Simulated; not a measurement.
# CdBiBrO2: a test of stability by relaxation, part 2 of 2

This session takes CdBiBrO2 and sets out to relax the cell and disturb the structure and relax it again.

DFT PBEsol, scalar-relativistic, plane waves, PAW.

### 4 The reference: the undisturbed cell on the scan's mesh

File input.yaml:

```yaml
crystal:
  lattice:
    - [-1.946769307, 1.946769307, 6.1627480293]
    - [1.946769307, -1.946769307, 6.1627480293]
    - [1.946769307, 1.946769307, -6.1627480293]
  atoms:
    - { symbol: Cd, position: [0.844582797, 0.844582797, 0.0] }
    - { symbol: Bi, position: [0.1654142966, 0.1654142966, 0.0] }
    - { symbol: Br, position: [0.4849214513, 0.4849214513, 0.0] }
    - { symbol: O, position: [0.7525407276, 0.2525407276, 0.5] }
    - { symbol: O, position: [0.2525407276, 0.7525407276, 0.5] }
basis:
  ecutwfc: 420
kpoints:
  mp_grid: { grid: [10, 10, 10] }
hamiltonian:
  xc: pbesol
scf:
  occupations: { method: gaussian, width: 0.05 }
output:
  forces: true
  stress: true
  eigenvalues: true
```

Run with:

```console
> dft run input.yaml --threads 4 --pin off --max-ram 5120MiB --backend cpu --events-out ev --progress --plain --runs-dir out
```

The log of the run:

```text
Warning: RAYON_NUM_THREADS=4 ignored (pool sized by the plan → 4); use --threads N
basis.fft_grid_basis auto: the FFT boxes are laid along the combinations [[1, 0, 1], [0, 1, 1], [0, 0, 1]] of the cell's own vectors, 3.894, 3.894 and 6.750 Å long. The dense box has 27×27×48 points. Along the cell's own vectors, as sized, it would have 48×48×48, 3.16 times as many. Of the 8 symmetry operations that the crystal satisfies within crystal.symmetry.tolerance (time reversal apart; of a slab, those that keep its plane) the dense box along the cell's own vectors carries 8, and the one as laid loses 6 of those. basis.fft_grid_basis: typed keeps the cell's own vectors: state it where this run's energies or levels are differenced outside the engine with another run's, or held beside a run that keeps those vectors.
Engine: dft, aarch64-unknown-linux-gnu
Pseudopotentials: kind: paw
Pseudopotential: Cd, paw, valence charge 20, recommended cutoff 420 eV (normal), Cd.paw
Pseudopotential: Bi, paw, valence charge 15, recommended cutoff 420 eV (normal), Bi.paw
Pseudopotential: Br, paw, valence charge 7, recommended cutoff 420 eV (normal), Br.paw
Pseudopotential: O, paw, valence charge 6, recommended cutoff 420 eV (normal), O.paw
Functional definition: PBEsol
  exchange = pbesol_x
  correlation = pbesol_c
Crystal: 5 atoms, lattice volume = 93.425 Å³
Basis set: ecut = 420 eV, 1873 PW (Γ), FFT grids on a1+a3, a2+a3, a3, exchange–correlation on 54×54×96 points (8 copies of the dense FFT grid, shifted against one another)
Bands: 33, of which v1, the nominal top of the filled ones, is band 27 counted from 1 (26 counted from 0)
Symmetry: 8 space group operations
Space group: I4mm (ITA 107), of the structure as read, at distance tolerance 4.5e-5 Å
k-points: 102 of 1000 (time reversal used)
Non-local potential: Cd, projectors of the file, l = 0: 3, l = 1: 2, l = 2: 2, l = 3: 1
Non-local potential: Bi, projectors of the file, l = 0: 2, l = 1: 2, l = 2: 2, l = 3: 2
Non-local potential: Br, projectors of the file, l = 0: 2, l = 1: 2, l = 2: 2
Non-local potential: O, projectors of the file, l = 0: 2, l = 1: 2, l = 2: 1
PAW form: soft (Blöchl's): semilocal exchange-correlation on the pseudo side does not see the compensation charge
PAW frozen core: Cd, regenerated for the run's functional, and the local potential with it (the file was generated under x = pbe(κ = 0.804, μ = 0.2195149727645171), c = pbe(β = 0.06672455060314922))
PAW frozen core: Bi, regenerated for the run's functional, and the local potential with it (the file was generated under x = pbe(κ = 0.804, μ = 0.2195149727645171), c = pbe(β = 0.06672455060314922))
PAW frozen core: Br, regenerated for the run's functional, and the local potential with it (the file was generated under x = pbe(κ = 0.804, μ = 0.2195149727645171), c = pbe(β = 0.06672455060314922))
PAW frozen core: O, regenerated for the run's functional, and the local potential with it (the file was generated under x = pbe(κ = 0.804, μ = 0.2195149727645171), c = pbe(β = 0.06672455060314922))
PAW one-centre angular grid: Cd, 590 points (default); XC on 64 Gauss nodes
PAW one-centre angular grid: Bi, 590 points (default); XC on 64 Gauss nodes
PAW one-centre angular grid: Br, 110 points (default); XC on 64 Gauss nodes
PAW one-centre angular grid: O, 110 points (default); XC on 64 Gauss nodes
Initial density: superposition of atomic densities (neutral atoms: chi_scale 0, normalization atom), corrected by the library's trained network
Initial wavefunctions: pseudopotential atomic-orbital guess
Functional: x = pbesol(κ = 0.804, μ = 0.12345679012345678), c = pbesol(β = 0.046)
SCF iter   1: F=—  HF=-24284.584325 eV  |F-HF|=—  |Δ(HF+E_count)|=         —  Δρ=1.11e-2  dr2=1.08e-1  ethr=1.77e-3  ⟨swp⟩=6.6  Hψ=13996  notcnv=0
preconditioner: auto → Resta (q_TF=auto, 2.490 Å⁻¹)  ε∞=3.9  [insulator: Δε(μ)=1.072 eV  Ē_g=15.180 eV  σ=0.050 eV  W_gap=1.00  n_scr=24 (ndim 8)  ℏωp=26.1 eV  f_vac=0.004  D(μ)=0.00/eV (n_scr^D=0)  ε∞_Penn≈3.9]
SCF iter   2: F=—  HF=-24284.563052 eV  |F-HF|=—  |Δ(HF+E_count)|=   2.13e-2  Δρ=3.95e-3  dr2=1.65e-2  ethr=1.99e-4  ⟨swp⟩=2.0  Hψ=5888  notcnv=0  defer=183
SCF iter   3: F=—  HF=-24284.559674 eV  |F-HF|=—  |Δ(HF+E_count)|=   3.38e-3  Δρ=8.17e-4  dr2=6.34e-4  ethr=3.06e-5  ⟨swp⟩=2.0  Hψ=5226  notcnv=0  defer=88
automatic band count: iteration 3 solves 32 bands in place of 33: the levels show a gap, and the empty bands left out lie too high to hold charge; the band table lists the bands solved (type scf.n_extra_bands for more)
SCF iter   4: F=—  HF=-24284.559612 eV  |F-HF|=—  |Δ(HF+E_count)|=   6.16e-5  Δρ=2.81e-4  dr2=7.27e-5  ethr=1.17e-6  ⟨swp⟩=2.1  Hψ=4817  notcnv=0  defer=88
SCF iter   5: F=—  HF=-24284.559608 eV  |F-HF|=—  |Δ(HF+E_count)|=   4.54e-6  Δρ=5.62e-5  dr2=3.77e-6  ethr=1.35e-7  ⟨swp⟩=2.5  Hψ=5909  notcnv=0  defer=88
SCF iter   6: F=—  HF=-24284.559609 eV  |F-HF|=—  |Δ(HF+E_count)|=   1.23e-6  Δρ=1.31e-5  dr2=1.88e-7  ethr=6.98e-9  ⟨swp⟩=2.4  Hψ=4707  notcnv=0  defer=88
SCF iter   7: F=-24284.559609 eV  HF=-24284.559609 eV  |F-HF|=2.22e-9  |Δ(HF+E_count)|=   3.04e-8  Δρ=3.14e-6  dr2=1.18e-8  ethr=1.85e-10  ⟨swp⟩=9.5  Hψ=15267  notcnv=0
SCF 1 converged in 7 iterations: F = -24284.559609 eV  dr2 = 1.18e-8
SCF converged after 7 iterations
Free energy (F): -24284.559609 eV
Harris-Foulkes:  -24284.559609 eV  (|F-HF|=2.22e-9)
Internal energy: -24284.559609 eV  (E = F + TS)
E sigma→0 (E₀):  -24284.559609 eV
Fermi energy:    9.077185 eV
--- Per-component energies (eV) ---
  E_band       = -558.861342
  E_kinetic    = 1288.692485
  E_local      = -6783.859842  (includes V_loc(G=0)·N_el)
  E_nonlocal   = 772.651143
  E_hartree    = 2866.564709
  E_xc         = -731.951994
  E_vxc        = -654.652651  (∫ρ·V_xc dr)
  E_paw        = -17033.809689  (= ΣΔE_a)
  E_vpaw       = -914.827137  (= ΣTr[D̂ρ^β])
  E_aug_tail   = 0.004327  (compensation charges beyond the density's cutoff)
  E_ewald      = -4663.445305
  E_core_change = 0.594558  (= ΣΔE_core)
  E_smearing   = -0.000000  (= −TS)
  E_closure    = 0.000000  (closes the sum)
  Σ components = -24284.559609   (vs F -24284.559609, Δ=0.00e0)
--- Forces (eV/Å), atoms counted from 1 ---
  atom   1  Cd     0.00000000    -0.00000000     0.00179099
  atom   2  Bi     0.00000000    -0.00000000    -0.00211486
  atom   3  Br     0.00000000     0.00000000     0.00250540
  atom   4  O      0.00000000     0.00000000    -0.00106959
  atom   5  O      0.00000000    -0.00000000    -0.00106959
  max |Σ_I F_I| component: 4.23e-5 eV/Å
--- Stress (GPa, compression-positive) ---
        0.008168       0.000000      -0.000000
        0.000000       0.008168      -0.000000
       -0.000000      -0.000000      -0.003387
  P = ⅓ Tr σ = 0.0043 GPa (0.043 kbar)
--- Band table (eV; the first three rows and the last of 102) ---
  k-point 0: bands = ["-92.1312", "-53.3141", "-53.2188", "-53.2188", "-13.7116", "-13.5064", "-13.4977", "-13.4977", "-13.4098", "-9.8655", "-7.5524", "-5.5184", "-0.2753", "1.2086", "1.2086", "1.7206", "1.7658", "1.8723", "4.4607", "4.4607", "5.5485", "7.0003", "7.0127", "7.0127", "7.4467", "7.5689", "7.5689", "10.1371", "12.2953", "14.3740", "14.3740", "14.6958"]
  k-point 1: bands = ["-92.1312", "-53.3141", "-53.2189", "-53.2189", "-13.6974", "-13.5233", "-13.4990", "-13.4893", "-13.4132", "-9.7495", "-7.6370", "-5.4812", "-0.3315", "1.2177", "1.2437", "1.7122", "1.7745", "1.8388", "4.1286", "4.6651", "5.4291", "6.6254", "6.8626", "7.0534", "7.4515", "7.5619", "7.6547", "10.7335", "12.0874", "14.1649", "14.2085", "15.0806"]
  k-point 2: bands = ["-92.1311", "-53.3141", "-53.2191", "-53.2191", "-13.6633", "-13.5551", "-13.4977", "-13.4780", "-13.4222", "-9.4274", "-7.8517", "-5.3853", "-0.6260", "1.2715", "1.3217", "1.6126", "1.7982", "1.8649", "3.8939", "4.9639", "5.2249", "5.9606", "6.0153", "7.1521", "7.2924", "7.8156", "7.9134", "11.7295", "11.8724", "13.5656", "13.7108", "16.2216"]
  k-point 101: bands = ["-92.1312", "-53.3141", "-53.2188", "-53.2188", "-13.7117", "-13.5064", "-13.4977", "-13.4977", "-13.4098", "-9.8534", "-7.5524", "-5.5841", "-0.0346", "1.2227", "1.2227", "1.6073", "1.7227", "1.8723", "4.3478", "4.3478", "5.1784", "7.1686", "7.1686", "7.4523", "7.6377", "7.6377", "7.7981", "9.6908", "12.0476", "13.8623", "13.8623", "15.3944"]
```

It took 14 s on 4 threads of Arm Neoverse N1, shared host; peak memory 0.53 GiB.

Reference values: F = -24284.5596 eV; pressure 0.00 GPa; largest force 0.003 eV/Å; gap on the mesh 1.23 eV.

### 5 The disturbance

All Br atoms moved 0.2 Å in one direction. Displacements in the unstrained cell, with the mean shift removed:

| atom | ux (Å) | uy (Å) | uz (Å) |
| --- | --- | --- | --- |
| Cd1 | 0.037 | -0.014 | -0.004 |
| Bi2 | 0.037 | -0.014 | -0.004 |
| Br3 | -0.149 | 0.058 | 0.015 |
| O4 | 0.037 | -0.014 | -0.004 |
| O5 | 0.037 | -0.014 | -0.004 |

### 6 The disturbed cell, one point

File input.yaml:

```yaml
crystal:
  lattice:
    - [-1.946769307, 1.946769307, 6.1627480293]
    - [1.946769307, -1.946769307, 6.1627480293]
    - [1.946769307, 1.946769307, -6.1627480293]
  atoms:
    - { symbol: Cd, position: [0.8405818976, 0.8538241737, 0.0058299215] }
    - { symbol: Bi, position: [0.1614133972, 0.1746556733, 0.0058299215] }
    - { symbol: Br, position: [0.5009250488, 0.4479559444, -0.0233196858] }
    - { symbol: O, position: [0.7485398282, 0.2617821043, 0.5058299215] }
    - { symbol: O, position: [0.2485398282, 0.7617821043, 0.5058299215] }
basis:
  ecutwfc: 420
kpoints:
  mp_grid: { grid: [10, 10, 10] }
hamiltonian:
  xc: pbesol
scf:
  occupations: { method: gaussian, width: 0.05 }
output:
  forces: true
  stress: true
  eigenvalues: true
```

Run with:

```console
> dft run input.yaml --threads 4 --pin off --max-ram 5120MiB --backend cpu --events-out ev --progress --plain --runs-dir out
```

The log of the run:

```text
Warning: RAYON_NUM_THREADS=4 ignored (pool sized by the plan → 4); use --threads N
basis.fft_grid_basis auto: the FFT boxes are laid along the combinations [[1, 0, 1], [0, 1, 1], [0, 0, 1]] of the cell's own vectors, 3.894, 3.894 and 6.750 Å long. The dense box has 27×27×48 points. Along the cell's own vectors, as sized, it would have 48×48×48, 3.16 times as many. basis.fft_grid_basis: typed keeps the cell's own vectors: state it where this run's energies or levels are differenced outside the engine with another run's, or held beside a run that keeps those vectors.
[... 9 set-up lines as earlier in the session ...]
Crystal: 5 atoms, lattice volume = 93.425 Å³
Basis set: ecut = 420 eV, 1873 PW (Γ), FFT grids on a1+a3, a2+a3, a3, exchange–correlation on 54×54×96 points (8 copies of the dense FFT grid, shifted against one another)
Bands: 33, of which v1, the nominal top of the filled ones, is band 27 counted from 1 (26 counted from 0)
Symmetry: 1 space group operations
Space group: P1 (ITA 1), of the structure as read, at distance tolerance 4.5e-5 Å
k-points: 504 of 1000 (time reversal used)
[... 16 set-up lines as earlier in the session ...]
SCF iter   1: F=—  HF=-24284.580844 eV  |F-HF|=—  |Δ(HF+E_count)|=         —  Δρ=1.11e-2  dr2=1.08e-1  ethr=1.77e-3  ⟨swp⟩=6.7  Hψ=69568  notcnv=0
preconditioner: auto → Resta (q_TF=auto, 2.490 Å⁻¹)  ε∞=3.9  [insulator: Δε(μ)=1.085 eV  Ē_g=15.181 eV  σ=0.050 eV  W_gap=1.00  n_scr=24 (ndim 8)  ℏωp=26.1 eV  f_vac=0.005  D(μ)=0.00/eV (n_scr^D=0)  ε∞_Penn≈3.9]
Error: SIGTERM received: cancelled by the caller after 1 completed SCF iterations
```

Wall time 16 s (4 threads of Arm Neoverse N1, shared host).

It was stopped at the time limit.

### 7 Summary of results

The summary covers parts 1 to 2. Changes of volume or cell count from the first structure of part 1.

```
                                                               quantity                                                                       value
                                            relaxed cell (conventional)  a = 3.894 Å, b = 3.894 Å, c = 12.325 Å, α = 90.00°, β = 90.00°, γ = 90.00°
                                                   space group (0.01 Å)                                                              I4mm (No. 107)
                                                                 volume                                                               18.69 Å³/atom
formation energy (elements from runs with the same settings, not shown)                                                               -1.09 eV/atom
                              all Br atoms moved 0.2 A in one direction                                                                     timeout
```

What this shows: The cell shrank by 6.7 % in volume on relaxing. This part did not finish, so it gives no result. These runs have no spin-orbit coupling; with Bi it would split and shift bands.
